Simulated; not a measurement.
Program: an electronic-structure code.

Input:

```yaml
accuracy: low
crystal:
  lattice:
    - [4.6233, 0.0, 0.0]
    - [0.0, 8.1807, 0.0]
    - [0.0, 0.0, 8.5416]
  atoms:
    - { symbol: H, position: [0.52709328, 0.3067093, 0.33047743] }
    - { symbol: H, position: [0.72222108, 0.23936598, 0.74715573] }
    - { symbol: H, position: [0.4025687, 0.70500306, 0.80072144] }
    - { symbol: H, position: [0.71951513, 0.78744403, 0.24680119] }
    - { symbol: H, position: [0.74982801, 0.54082244, 0.47133744] }
    - { symbol: H, position: [0.34260442, 1.01080642, 0.4967888] }
    - { symbol: H, position: [0.78093001, 0.43706771, 0.03743196] }
    - { symbol: H, position: [0.13124127, 0.00449272, 0.98105372] }
    - { symbol: Se, position: [0.18135472, 0.51929736, 0.36126178] }
    - { symbol: Se, position: [0.78571215, 0.9964448, 0.63171916] }
    - { symbol: Se, position: [0.34476657, 0.4615358, 0.9024244] }
    - { symbol: Se, position: [0.69839636, 0.02458572, 0.10436667] }
    - { symbol: O, position: [0.30214461, 0.31606202, 0.31406503] }
    - { symbol: O, position: [0.90239693, 0.1792459, 0.75059188] }
    - { symbol: O, position: [0.23729731, 0.65138689, 0.83904717] }
    - { symbol: O, position: [0.56086358, 0.84942004, 0.18173524] }
    - { symbol: O, position: [0.90804103, 0.46448163, 0.49036917] }
    - { symbol: O, position: [0.50618535, 0.10544482, 0.49799048] }
    - { symbol: O, position: [0.57560069, 0.46790676, 0.06326393] }
    - { symbol: O, position: [-0.03428617, 0.92656795, 0.98581422] }
    - { symbol: O, position: [0.45809154, 0.63582455, 0.39075681] }
    - { symbol: O, position: [1.09601939, 0.93888147, 0.56827223] }
    - { symbol: O, position: [0.03639804, 0.38058013, 0.94015667] }
    - { symbol: O, position: [0.42571364, 0.10471377, 0.00333728] }
    - { symbol: O, position: [-0.00112207, 0.60185285, 0.22014083] }
    - { symbol: O, position: [0.59616659, 0.86034633, 0.74292924] }
    - { symbol: O, position: [0.50813656, 0.37396949, 0.74622428] }
    - { symbol: O, position: [0.8481691, 0.13211837, 0.2593891] }
basis:
  ecutwfc: 420.0
kpoints:
  mp_grid: { grid: [2, 2, 2] }
hamiltonian:
  xc: pbe
scf:
  occupations: { method: fermi_dirac, width: 0.05 }
  lower_state_search: "off"
  max_iter: 99
md:
  timestep: 0.5
  n_steps: 25
  ensemble: nve
  temperature: 1170.0
  initial_velocities: maxwell_boltzmann
  seed: 791558
  masses: [{ species: H, mass: 0.0 }]
```

Command:

```bash
$ dft run input.yaml --threads 2 --pin off --max-ram 5120MiB --backend cpu --events-out ev --progress --plain --runs-dir out
```

Does this input run?

The program refused the input.

```
Error: invalid value for `md.masses[].mass`: must be finite and > 0; got 0 u
```

Time and hardware: the PBE dynamics run behind this (28 atoms in its input) lasted 0.02 s of wall time on 2 threads of Intel Xeon Platinum 8488C (Sapphire Rapids). The host was shared, and the program was a development build.
